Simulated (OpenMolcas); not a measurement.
# Pa³⁺ among point charges: CASSCF and CASPT2 levels and susceptibility, part 2 of 2

How does a field of 8 point charges split the states of Pa³⁺, and what χT follows?

OpenMolcas 26.06; ANO-RCC-VDZP, DKH2, active space 2 electrons in 7 orbitals (5f), orbitals: highest spin of each parity. Surroundings: 8 point charges of -1 e arranged as a hexagonal bipyramid (D6h), 3.05 Å from the ion, with the axial distance 2.684 Å. The steps go on from the part before.

### Step 6. CASPT2: IPEA 0.25, imaginary shift 0.1 (closed shells correlated: 6s 6p)

File a.inp:

```
>>> COPY JOB001 $Project.JobIph
&CASPT2
Multistate=21 1 2 3 4 5 6 7 8 9 10 11 12 13 14 15 16 17 18 19 20 21
NoMult
Frozen=20 19
IPEA=0.25
Imaginary=0.1
MaxIter=60
WThr=0.0 0.3 0.05
PrWF=0.5
NoMix
>>> COPY JOB002 $Project.JobIph
&CASPT2
Multistate=28 1 2 3 4 5 6 7 8 9 10 11 12 13 14 15 16 17 18 19 20 21 22
23 24 25 26 27 28
NoMult
Frozen=20 19
IPEA=0.25
Imaginary=0.1
MaxIter=60
WThr=0.0 0.3 0.05
PrWF=0.5
NoMix
```

What it wrote:

```text
Orbital specifications:
      -----------------------

      Symmetry species                           1   2
                                                ag  au
      Frozen orbitals                           20  19
      Inactive orbitals                          1   3
      Active orbitals                            0   7
      Secondary orbitals                        21  13
      Deleted orbitals                           0   0
      Number of basis functions                 42  42
Type of calculation                        SS-CASPT2
      Fock operator                              state-specific
      IPEA shift                                 0.25
      Real shift                                 0.00
      Imaginary shift                            0.10
      The input orbitals will be transformed to quasi-canonical
Reference energy:      -27180.8036972101
      E2 (Non-variational):      -0.1948203327
      Shift correction:          -0.0002557608
      E2 (Variational):          -0.1950760935
      Total energy:          -27180.9987733036
      Residual norm:              0.0000003673
      Reference weight:           0.93908
      Contributions to the CASPT2 correlation energy
      Active & Virtual Only:         -0.0042144461
      One Inactive Excited:          -0.0702629720
      Two Inactive Excited:          -0.1203429146
Reference energy:      -27180.8030845224
      E2 (Non-variational):      -0.1950746769
      Shift correction:          -0.0002544373
      E2 (Variational):          -0.1953291143
      Total energy:          -27180.9984136367
      Residual norm:              0.0000004320
      Reference weight:           0.93883
      Contributions to the CASPT2 correlation energy
      Active & Virtual Only:         -0.0043282358
      One Inactive Excited:          -0.0704008464
      Two Inactive Excited:          -0.1203455948
::    CASPT2 Root  1     Total energy: -27180.99877330
::    CASPT2 Root  2     Total energy: -27180.99841364
::    CASPT2 Root  3     Total energy: -27180.99831073
::    CASPT2 Root  4     Total energy: -27180.99790737
::    CASPT2 Root  5     Total energy: -27180.99786765
::    CASPT2 Root  6     Total energy: -27180.99674384
::    CASPT2 Root  7     Total energy: -27180.99675295
::    CASPT2 Root  8     Total energy: -27180.99622650
::    CASPT2 Root  9     Total energy: -27180.99500777
::    CASPT2 Root 10     Total energy: -27180.99500440
::    CASPT2 Root 11     Total energy: -27180.99564478
::    CASPT2 Root 12     Total energy: -27180.98622190
::    CASPT2 Root 13     Total energy: -27180.98452288
::    CASPT2 Root 14     Total energy: -27180.98233332
::    CASPT2 Root 15     Total energy: -27180.98244425
::    CASPT2 Root 16     Total energy: -27180.98408905
::    CASPT2 Root 17     Total energy: -27180.98397433
::    CASPT2 Root 18     Total energy: -27180.98390822
::    CASPT2 Root 19     Total energy: -27180.93647532
::    CASPT2 Root 20     Total energy: -27180.93647772
::    CASPT2 Root 21     Total energy: -27180.93579846
Orbital specifications:
      -----------------------

      Symmetry species                           1   2
                                                ag  au
      Frozen orbitals                           20  19
      Inactive orbitals                          1   3
      Active orbitals                            0   7
      Secondary orbitals                        21  13
      Deleted orbitals                           0   0
      Number of basis functions                 42  42
Type of calculation                        SS-CASPT2
      Fock operator                              state-specific
      IPEA shift                                 0.25
      Real shift                                 0.00
      Imaginary shift                            0.10
      The input orbitals will be transformed to quasi-canonical
Reference energy:      -27180.7807688901
      E2 (Non-variational):      -0.2000226522
      Shift correction:          -0.0014014465
      E2 (Variational):          -0.2014240987
      Total energy:          -27180.9821929888
      Residual norm:              0.0000004289
      Reference weight:           0.92844
      Contributions to the CASPT2 correlation energy
      Active & Virtual Only:         -0.0105381380
      One Inactive Excited:          -0.0691600276
      Two Inactive Excited:          -0.1203244866
Reference energy:      -27180.7806743970
      E2 (Non-variational):      -0.2002604664
      Shift correction:          -0.0011223960
      E2 (Variational):          -0.2013828623
      Total energy:          -27180.9820572593
      Residual norm:              0.0000007790
      Reference weight:           0.93223
      Contributions to the CASPT2 correlation energy
      Active & Virtual Only:         -0.0097187194
      One Inactive Excited:          -0.0701712338
      Two Inactive Excited:          -0.1203705131
::    CASPT2 Root  1     Total energy: -27180.98219299
::    CASPT2 Root  2     Total energy: -27180.98205726
::    CASPT2 Root  3     Total energy: -27180.98194666
::    CASPT2 Root  4     Total energy: -27180.98200822
::    CASPT2 Root  5     Total energy: -27180.98199633
::    CASPT2 Root  6     Total energy: -27180.97934024
::    CASPT2 Root  7     Total energy: -27180.97926195
::    CASPT2 Root  8     Total energy: -27180.97812318
::    CASPT2 Root  9     Total energy: -27180.97706665
::    CASPT2 Root 10     Total energy: -27180.95625138
::    CASPT2 Root 11     Total energy: -27180.95631808
::    CASPT2 Root 12     Total energy: -27180.95232341
::    CASPT2 Root 13     Total energy: -27180.95278579
::    CASPT2 Root 14     Total energy: -27180.95340713
::    CASPT2 Root 15     Total energy: -27180.93384389
::    CASPT2 Root 16     Total energy: -27180.93350643
::    CASPT2 Root 17     Total energy: -27180.93249155
::    CASPT2 Root 18     Total energy: -27180.93209240
::    CASPT2 Root 19     Total energy: -27180.93141368
::    CASPT2 Root 20     Total energy: -27180.93142672
::    CASPT2 Root 21     Total energy: -27180.93000748
::    CASPT2 Root 22     Total energy: -27180.93018193
::    CASPT2 Root 23     Total energy: -27180.92607282
::    CASPT2 Root 24     Total energy: -27180.92612598
::    CASPT2 Root 25     Total energy: -27180.92596136
::    CASPT2 Root 26     Total energy: -27180.92111842
::    CASPT2 Root 27     Total energy: -27180.92233042
::    CASPT2 Root 28     Total energy: -27180.83432000
```

This run took 8.6 s in all on 1 thread, shared host.

SS-CASPT2: lowest energy less the reference's lowest, -0.1951 hartree; reference weights 0.861 to 0.939.

Spin-free states:

| state | degeneracy | E (cm-1) | free-ion L (%) |
| --- | --- | --- | --- |
| triplet | 1 | 0 | H (99) |
| triplet | 2 | 90 | H (100) |
| triplet | 2 | 194 | H (100) |
| triplet | 2 | 444 | H (100) |
| triplet | 1 | 559 | H (98) |
| triplet | 1 | 687 | H (97) |
| triplet | 2 | 827 | H (100) |
| triplet | 1 | 2755 | F (99) |
| triplet | 1 | 3128 | F (98) |
| triplet | 1 | 3223 | F (97) |
| triplet | 2 | 3255 | F (100) |
| triplet | 2 | 3596 | F (100) |
| singlet | 1 | 3639 | G (100) |
| singlet | 2 | 3681 | G (100) |
| singlet | 2 | 3681 | G (100) |
| singlet | 2 | 4274 | G (100) |
| singlet | 1 | 4532 | G (100) |
| singlet | 1 | 4764 | G (100) |
| singlet | 2 | 9325 | D (99) |
| singlet | 1 | 9957 | D (96) |
| singlet | 2 | 10144 | D (100) |
| triplet | 2 | 13673 | P (100) |
| triplet | 1 | 13821 | P (100) |
| singlet | 2 | 14287 | I (100) |

With spin-orbit coupling:

```json
{"E (cm-1)": "0", "Degeneracy": "1", "2S+1": "3", "J": "3.99", "abs mJ (%)": "0 (100)", "g": ""}
{"E (cm-1)": "140", "Degeneracy": "2", "2S+1": "3", "J": "4.00", "abs mJ (%)": "1 (100)", "g": "0.00 0.00 1.73"}
{"E (cm-1)": "160", "Degeneracy": "2", "2S+1": "3", "J": "4.00", "abs mJ (%)": "4 (100)", "g": "0.00 0.00 6.50"}
{"E (cm-1)": "440", "Degeneracy": "2", "2S+1": "3", "J": "3.99", "abs mJ (%)": "2 (100)", "g": "0.00 0.00 3.31"}
{"E (cm-1)": "630", "Degeneracy": "1", "2S+1": "3", "J": "4.00", "abs mJ (%)": "3 (100)", "g": ""}
{"E (cm-1)": "710", "Degeneracy": "1", "2S+1": "3", "J": "4.00", "abs mJ (%)": "3 (100)", "g": ""}
{"E (cm-1)": "4250", "Degeneracy": "2", "2S+1": "3", "J": "2.17", "abs mJ (%)": "2 (100)", "g": "0.00 0.00 2.84"}
{"E (cm-1)": "4250", "Degeneracy": "2", "2S+1": "3", "J": "2.08", "abs mJ (%)": "1 (100)", "g": "0.00 0.00 1.50"}
{"E (cm-1)": "4340", "Degeneracy": "1", "2S+1": "3", "J": "2.02", "abs mJ (%)": "0 (100)", "g": ""}
{"E (cm-1)": "5150", "Degeneracy": "1", "2S+1": "3", "J": "4.99", "abs mJ (%)": "0 (100)", "g": ""}
{"E (cm-1)": "5250", "Degeneracy": "2", "2S+1": "3", "J": "4.99", "abs mJ (%)": "1 (74)", "g": "0.00 0.00 1.07"}
{"E (cm-1)": "5310", "Degeneracy": "2", "2S+1": "3", "J": "4.98", "abs mJ (%)": "5 (74)", "g": "0.00 0.00 7.07"}
{"E (cm-1)": "5440", "Degeneracy": "2", "2S+1": "3", "J": "4.92", "abs mJ (%)": "2 (99)", "g": "0.00 0.00 4.01"}
{"E (cm-1)": "5570", "Degeneracy": "1", "2S+1": "3", "J": "4.99", "abs mJ (%)": "3 (100)", "g": ""}
{"E (cm-1)": "5660", "Degeneracy": "2", "2S+1": "3", "J": "4.99", "abs mJ (%)": "4 (99)", "g": "0.00 0.00 8.16"}
{"E (cm-1)": "5680", "Degeneracy": "1", "2S+1": "3", "J": "4.98", "abs mJ (%)": "3 (100)", "g": ""}
{"E (cm-1)": "7840", "Degeneracy": "2", "2S+1": "3", "J": "3.53", "abs mJ (%)": "1 (100)", "g": "0.00 0.00 2.86"}
{"E (cm-1)": "7940", "Degeneracy": "1", "2S+1": "3", "J": "4.02", "abs mJ (%)": "0 (100)", "g": ""}
{"E (cm-1)": "8000", "Degeneracy": "2", "2S+1": "3", "J": "4.05", "abs mJ (%)": "4 (98)", "g": "0.00 0.00 8.45"}
{"E (cm-1)": "8110", "Degeneracy": "1", "2S+1": "3", "J": "3.14", "abs mJ (%)": "3 (100)", "g": ""}
{"E (cm-1)": "8150", "Degeneracy": "1", "2S+1": "3", "J": "3.24", "abs mJ (%)": "3 (100)", "g": ""}
{"E (cm-1)": "8240", "Degeneracy": "2", "2S+1": "3", "J": "3.55", "abs mJ (%)": "1 (100)", "g": "0.00 0.00 1.39"}
{"E (cm-1)": "8320", "Degeneracy": "2", "2S+1": "3", "J": "3.50", "abs mJ (%)": "2 (98)", "g": "0.00 0.00 3.40"}
{"E (cm-1)": "8480", "Degeneracy": "1", "2S+1": "3", "J": "3.88", "abs mJ (%)": "3 (100)", "g": ""}
```

Powder χT (cm³ K/mol): 0.03 at 2 K, 0.08 at 5 K, 0.17 at 10 K, 0.34 at 20 K, 0.82 at 50 K, 1.26 at 100 K, 1.42 at 150 K, 1.50 at 200 K, 1.55 at 250 K, 1.59 at 300 K.

### Step 7. The methods side by side

A. CASSCF
B. SS-CASPT2, IPEA 0.25, imaginary shift 0.1 (closed shells correlated: 6s 6p)

| method | ground state | first state of that spin (cm-1) | first gap with spin-orbit (cm-1) | χT at 300 K |
| --- | --- | --- | --- | --- |
| A | triplet | triplet 134.5 | 160.6 | 1.56 |
| B | triplet | triplet 90.23 | 137.3 | 1.59 |

### Step 8. Summary of results

The summary covers parts 1 to 2.

```
                                            quantity                                                                        value
                                              method  SS-CASPT2, IPEA 0.25, imaginary shift 0.1 (closed shells correlated: 6s 6p)
                              spin-free ground state                                          triplet, 1-fold in its orbital part
first state of the same spin within the active space                                                         triplet at 90.2 cm⁻¹
                                        lowest level                                                                       1-fold
                                          next level                                                                   137.3 cm⁻¹
                                         χT at 300 K                                                               1.59 cm³ K/mol
                           effective moment at 300 K                                                                      3.56 μB
```

Cost by method:

| method | time of its own steps | time with the reference |
| --- | --- | --- |
| A. CASSCF | 6.2 s | 6.2 s |
| B. SS-CASPT2, IPEA 0.25, imaginary shift 0.1, +6s 6p | 8.6 s | 15 s |

Times are of one thread on a shared host.

In words: The spin-free ground state (triplet) comes to 99 % from free-ion H terms and keeps the highest spin of the shell. The singlets rest on orbitals optimised for another spin in at least one step, which raises them against the optimised states. CASPT2 does not keep the components of a term degenerate, and the means are used. This is an electrostatic model: the charges have no orbitals.
